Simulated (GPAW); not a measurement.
# CuNiPd (P3m1) in GPAW: notebook, part 3 of 3

GPAW 26.7.0. The steps go on from the part before.

## Step 4: Equation of state, LDA, collinear spin, ferromagnetic start

File run.py:

```python
from ase import Atoms
from ase.eos import EquationOfState
from ase.io import Trajectory
from ase.units import GPa
from gpaw import GPAW, PW

atoms = Atoms(['Pd', 'Cu', 'Ni'],
              cell=[[2.659188553, 0.0, 0.0],
                    [-1.3295942765, 2.3029248404, 0.0],
                    [0.0, 0.0, 6.352823]],
              scaled_positions=[[0.3333333333, 0.6666666667, 0.664993],
                                [0.0, 0.0, 0.012732],
                                [0.6666666667, 0.3333333333, 0.322274]],
              pbc=True)
atoms.set_initial_magnetic_moments([0.0, 0.6, 1.0])

traj = Trajectory('eos.traj', 'w')
volumes, energies = [], []
for x in [0.94, 0.96, 0.98, 1.0, 1.02, 1.04, 1.06]:
    a = atoms.copy()
    a.set_cell(atoms.cell * x**(1 / 3), scale_atoms=True)
    calc = GPAW(mode=PW(600),
                xc='LDA',
                kpts={'size': (8, 8, 3), 'gamma': True},
                occupations={'name': 'fermi-dirac', 'width': 0.05},
                nbands=39,
                convergence={'density': 1e-05, 'energy': 1e-05},
                maxiter=150,
                txt=f'eos-{x:.2f}.txt')
    a.calc = calc
    energies.append(a.get_potential_energy(force_consistent=True))
    volumes.append(a.get_volume())
    p = -a.get_stress()[:3].mean() / GPa
    calc.write(f'eos-{x:.2f}.gpw')
    traj.write(a)
    print(f'{x:.2f} {volumes[-1]:10.4f} A^3 {energies[-1]:14.6f} eV {p:9.3f} GPa', flush=True)

v0, e0, B = EquationOfState(volumes, energies, eos='birchmurnaghan').fit()
print(f'V0 = {v0:.4f} A^3, E0 = {e0:.6f} eV, B0 = {B / GPa:.2f} GPa')
```

Potentials or basis: the program's PAW data sets (release 1.2.1) made for this functional, pw.

Run with:

```bash
OMP_NUM_THREADS=1 python run.py
```


```text
__  _  _
 | _ |_)|_||  |
 |__||  | ||/\| - 26.7.0

Input parameters:
  mode=PW(ecut=600.0),
  convergence={'density': 1e-05, 'energy': 1e-05},
  kpts=MonkhorstPack(size=(8, 8, 3), gamma=True),
  maxiter=150,
  nbands=39,
  occupations=Occupations(name='fermi-dirac', width=0.05),
  xc=XC(name='LDA')

Diagonalizing LCAO Hamiltonian
Converting LCAO to pw mode

        Pd

           Ni

       Cu

Atoms  # Å, Bohr magnetons
|   | symbol |         x |        y |        z |    initial magnetic moments |
|---|--------|-----------|----------|----------|-----------------------------|
| 0 |     Pd | -0.000000 | 1.514534 | 4.167487 | ( 0.0000,  0.0000,  0.0000) |
| 1 |     Cu |  0.000000 | 0.000000 | 0.079791 | ( 0.0000,  0.0000,  0.6000) |
| 2 |     Ni |  1.311625 | 0.757267 | 2.019679 | ( 0.0000,  0.0000,  1.0000) |

Unit cell  # Å
| periodic |         x |        y |        z |  lengths |     angles |
|----------|-----------|----------|----------|----------|------------|
|      yes |  2.623249 | 0.000000 | 0.000000 | 2.623249 |  90.000000 |
|      yes | -1.311625 | 2.271800 | 0.000000 | 2.623249 |  90.000000 |
|      yes |  0.000000 | 0.000000 | 6.266964 | 6.266964 | 120.000000 |

Number of symmetries: 6
Symmetry operations  # r_c * U_cc + t_c -> r_c
|   | kind |            matrix            |
|---|------|------------------------------|
| 0 |  σ   |  1, 1, 0,  0,-1, 0,  0, 0, 1 |
| 1 |  E   |  1, 0, 0,  0, 1, 0,  0, 0, 1 |
| 2 |  C3  |  0, 1, 0, -1,-1, 0,  0, 0, 1 |
| 3 |  σ   |  0,-1, 0, -1, 0, 0,  0, 0, 1 |
| 4 |  σ   | -1, 0, 0,  1, 1, 0,  0, 0, 1 |
| 5 |  C3  | -1,-1, 0,  1, 0, 0,  0, 0, 1 |

BZ-sampling:
  Number of BZ points: 192
  Number of IBZ points: 25

  Monkhorst-Pack size: [8, 8, 3]
  Monkhorst-Pack shift: [0.0625, 0.0625, 0.0]

K-points  # in reciprocal-cell coordinates
|     |                                coordinates |     weight |
|-----|--------------------------------------------|------------|
|   0 | (  0.00000000,   0.00000000,   0.00000000) | 0.00520833 |
|   1 | (  0.00000000,   0.00000000,   0.33333333) | 0.01041667 |
|   2 | (  0.12500000,   0.00000000,  -0.33333333) | 0.03125000 |
|   3 | (  0.12500000,   0.00000000,   0.00000000) | 0.03125000 |
|   4 | (  0.12500000,   0.00000000,   0.33333333) | 0.03125000 |
|   5 | (  0.25000000,  -0.12500000,   0.00000000) | 0.03125000 |
|   6 | (  0.25000000,  -0.12500000,   0.33333333) | 0.06250000 |
|   7 | (  0.25000000,   0.00000000,  -0.33333333) | 0.03125000 |
|   8 | (  0.25000000,   0.00000000,   0.00000000) | 0.03125000 |
|   9 | (  0.25000000,   0.00000000,   0.33333333) | 0.03125000 |
| ... |                                            |            |
|  24 | (  0.50000000,   0.50000000,   0.33333333) | 0.03125000 |

Plane wave coefficients: 1263
Cutoff: 600.0 eV

Spin-components: 2 (collinear spins)
Bands:           39
Projectors:      18
Spin-degeneracy: 1
Datatype:        complex128

Parallelization:
  kpt:    1
  domain: 1
  band:   1

Density:
  Valence electrons: 43.0
  Components: 2
  Grid points: [15 15 36]
  Charge: 0.0  # |e|

Potential:
  Grid points: [15 15 36]

species:
  Pd:
    name:    Palladium
    Z:       46.0
    valence: 16
    core:    30
    charge:  0.0  # [|e|]
    compensation charges:
      type: gauss
      rc: 0.38  # [Å]
      lmax: 2
    cutoffs:
      filter: 2.38  # [Å]
      core: 2.28  # [Å]
    projectors
    | kind |    occ | energy [eV] | rcut [Å] |
    |------|--------|-------------|----------|
    |   5s |  0.000 |      -3.604 |    1.228 |
    |   4p |  6.000 |     -51.371 |    1.360 |
    |   5p |  0.000 |      -0.356 |    1.360 |
    |   4d | 10.000 |      -4.308 |    1.228 |
    |    s |        |      23.607 |    1.228 |
    |    d |        |      22.904 |    1.228 |

    Using partial waves for Pd as LCAO basis

  Cu:
    name:    Copper
    Z:       29.0
    valence: 11
    core:    18
    charge:  0.0  # [|e|]
    compensation charges:
      type: gauss
      rc: 0.33  # [Å]
      lmax: 2
    cutoffs:
      filter: 2.06  # [Å]
      core: 2.43  # [Å]
    projectors
    | kind |    occ | energy [eV] | rcut [Å] |
    |------|--------|-------------|----------|
    |   4s |  1.000 |      -4.857 |    1.164 |
    |   4p |  0.000 |      -0.783 |    1.164 |
    |   3d | 10.000 |      -5.324 |    1.058 |
    |    s |        |      22.354 |    1.164 |
    |    p |        |      26.429 |    1.164 |
    |    d |        |      21.887 |    1.058 |

    Using partial waves for Cu as LCAO basis

  Ni:
    name:    Nickel
    Z:       28.0
    valence: 16
    core:    12
    charge:  0.0  # [|e|]
    compensation charges:
      type: gauss
      rc: 0.36  # [Å]
      lmax: 2
    cutoffs:
      filter: 2.14  # [Å]
      core: 1.98  # [Å]
    projectors
    | kind |    occ | energy [eV] | rcut [Å] |
    |------|--------|-------------|----------|
    |   4s |  2.000 |      -5.858 |    1.164 |
    |   3p |  6.000 |     -71.266 |    1.207 |
    |   4p |  0.000 |      -1.338 |    1.207 |
    |   3d |  8.000 |      -9.141 |    1.138 |
    |    s |        |      21.353 |    1.164 |
    |    d |        |      18.071 |    1.138 |

    Using partial waves for Ni as LCAO basis

Reference energy: -223349.771015  # eV

eigensolver:
  PPCG
  Converge bands: occupied
  niter=2

density mixing:
  MSR1-Mixer
  Pratt-step length: 0.05
  Maximum mixing coefficient: 0.75
  Old densities: 10
  SVD Regularization: 0.005
  Good broyden scale: 1.0
  Trust region scale: 1.0
  Backstep threshold: 4.0
  History deletion threshold: 6.0
  Fourier metric: weight=20.0, sigma=0.015

occupation numbers:
  Fermi-Dirac:
    width: 0.0500  # eV

poisson solver:
  ecut: 4800.0  # eV

xc functional:
  name: None

convergence criteria:
- Maximum integral of absolute [dens]ity change: 1e-05 electrons / valence electron
- Maximum [total energy] change in last 3 cyles: 1e-05 eV / valence electron
- Maximum integral of absolute [eigenst]ate change: 4e-08 eV^2 / valence electron
maximum number of iterations: 150

SCF iterations
|iter     | |      energy | eigst |  dens |  magmom |
|---------|-|-------------|-------|-------|---------|
|iter:   1| |  -27.717913 | +0.43 |       |  +1.5944|
|iter:   2| |  -20.754435 | -1.37 | -0.74 |  +1.5223|
|iter:   3| |  -20.620531 | -1.37 | -0.88 |  +1.3118|
|iter:   4| |  -18.371886 | -2.04 | -1.05 |  +1.3260|
|iter:   5| |  -18.534585 | -2.32 | -1.28 |  +1.1319|
|iter:   6| |  -18.190627 | -2.63 | -1.33 |  +1.0901|
|iter:   7| |  -18.187391 | -3.34 | -1.51 |  +1.0022|
|iter:   8| |  -18.121733 | -3.64 | -1.50 |  +0.8549|
|iter:   9| |  -18.117558 | -3.92 | -1.90 |  +0.7340|
|iter:  10| |  -18.117722 | -4.65 | -2.24 |  +0.6779|
|iter:  11| |  -18.118222 | -5.55 | -2.78 |  +0.6570|
|iter:  12| |  -18.118436 | -6.09 | -3.07 |  +0.6492|
|iter:  13| |  -18.118432c| -6.81 | -3.52 |  +0.6502|
|iter:  14| |  -18.118431c| -7.32 | -4.11 |  +0.6503|
|iter:  15| |  -18.118433c| -8.39c| -4.26 |  +0.6511|
|iter:  16| |  -18.118433c| -7.66c| -4.47 |  +0.6513|
|iter:  17| |  -18.118433c| -8.68c| -5.17c|  +0.6515|

Converged in 17 steps
Energy contributions relative to reference atoms: (reference = -223349.771015)

Energy contributions:
  Kinetic:          -9.507217
  Coulomb:           4.353337
  Zero:             -0.119785
  External:          0.000000
  Xc:              -12.828695
  Entropy:          -0.032144
  Spinorbit:         0.000000
  ----------------------------
  Free energy:     -18.134505
  Extrapolated:    -18.118433

dipole moment: (-3.880270, -4.390191, -12.398941)  # |e|*Ang

Total magnetic moment: (0.000000, 0.000000, 0.651457)

Local magnetic moments
|        x |        y |        z |
|----------|----------|----------|
| 0.000000 | 0.000000 | 0.095245 |  # Pd   0
| 0.000000 | 0.000000 | 0.016558 |  # Cu   1
| 0.000000 | 0.000000 | 0.570593 |  # Ni   2

Fermi level: 8.347
Eigenvalues  # (at kpt = [0.000, 0.000, 0.000])
| band index |      eig [eV] | occ [0-1] |      eig [eV] | occ [0-1] |
|------------|---------------|-----------|---------------|-----------|
|          0 |       -54.824 |     1.000 |       -54.153 |     1.000 |
|        ... |               |           |               |           |
|         16 |         6.073 |     1.000 |         6.267 |     1.000 |
|         17 |         6.564 |     1.000 |         6.975 |     1.000 |
|         18 |         6.823 |     1.000 |         7.176 |     1.000 |
|         19 |         6.823 |     1.000 |         7.176 |     1.000 |
|         20 |         7.375 |     1.000 |         7.587 |     1.000 |
|         21 |         7.375 |     1.000 |         7.587 |     1.000 |
[... 8 lines left out ...]
|         30 |        30.152 |     0.000 |        30.184 |     0.000 |
|         31 |        30.714 |     0.000 |        30.780 |     0.000 |
|        ... |               |           |               |           |
|         38 |        35.957 |     0.000 |        36.015 |     0.000 |

No gap
No difference between direct/indirect transitions

Stress tensor  # eV/Ang^3
|        x |        y |        z |
|----------|----------|----------|
| 0.049350 | 0.000000 | 0.000000 |
| 0.000000 | 0.049350 | 0.000000 |
| 0.000000 | 0.000000 | 0.052596 |

# Writing to eos-0.96.gpw (mode='')
```

Run time: 9.2 min. Hardware: 1 thread of Arm Neoverse V1, shared host; peak memory 0.4 GiB.

Results:

* Equilibrium volume: 11.95 Å³/atom (rough: see the caveat)
* Bulk modulus at fixed shape and positions: 218 GPa (rough)

Energy against volume, from the lowest point:
```csv
volume (Å³/atom),energy (meV/atom)
12.190,0.00
12.449,9.82
12.709,25.56
12.968,46.48
13.227,71.90
13.487,101.26
13.746,134.02
```

Caveat: with these Cu and Au data sets, volumes or pressures lay over 1.5 % or 2 GPa off other programs in two to four cells of ten; the minimum lies near or beyond the end of the volumes run; the stock nickel data set gives pressures a few GPa off other programs; the cell was scaled at fixed shape and fractional positions, which overstates the stiffness of a crystal with free parameters, most of all of layers and chains.

## Step 5: Overview

```tsv
task	level	potentials or basis	band path	band points	pressure (GPa)	moment (μB)	largest force (eV/Å)
band structure	PBEsol	PAW data sets generated in the run's folder for this functional, pw	GMKGALHA,LM,KH	60	-8.1	0.69	0.24
band structure	LDA	the program's PAW data sets (release 1.2.1) made for this functional, pw	GMKGALHA,LM,KH	60	-14.5	0.67	0.19
equation of state	LDA	the program's PAW data sets (release 1.2.1) made for this functional, pw	-	-	-	-	-
```

Alike in all rows: spin collinear, ferromagnetic start; cell as given; k mesh 8 × 8 × 3; cutoff (eV) 600; smearing fermi-dirac 0.05 eV.

Caveats: with these Cu and Au data sets, volumes or pressures lay over 1.5 % or 2 GPa off other programs in two to four cells of ten; the stock nickel data set gives pressures a few GPa off other programs; the minimum lies near or beyond the end of the volumes run (some runs); the cell was scaled at fixed shape and fractional positions, which overstates the stiffness of a crystal with free parameters, most of all of layers and chains (some runs).

Absolute energies hang on the potentials; compare differences alone.
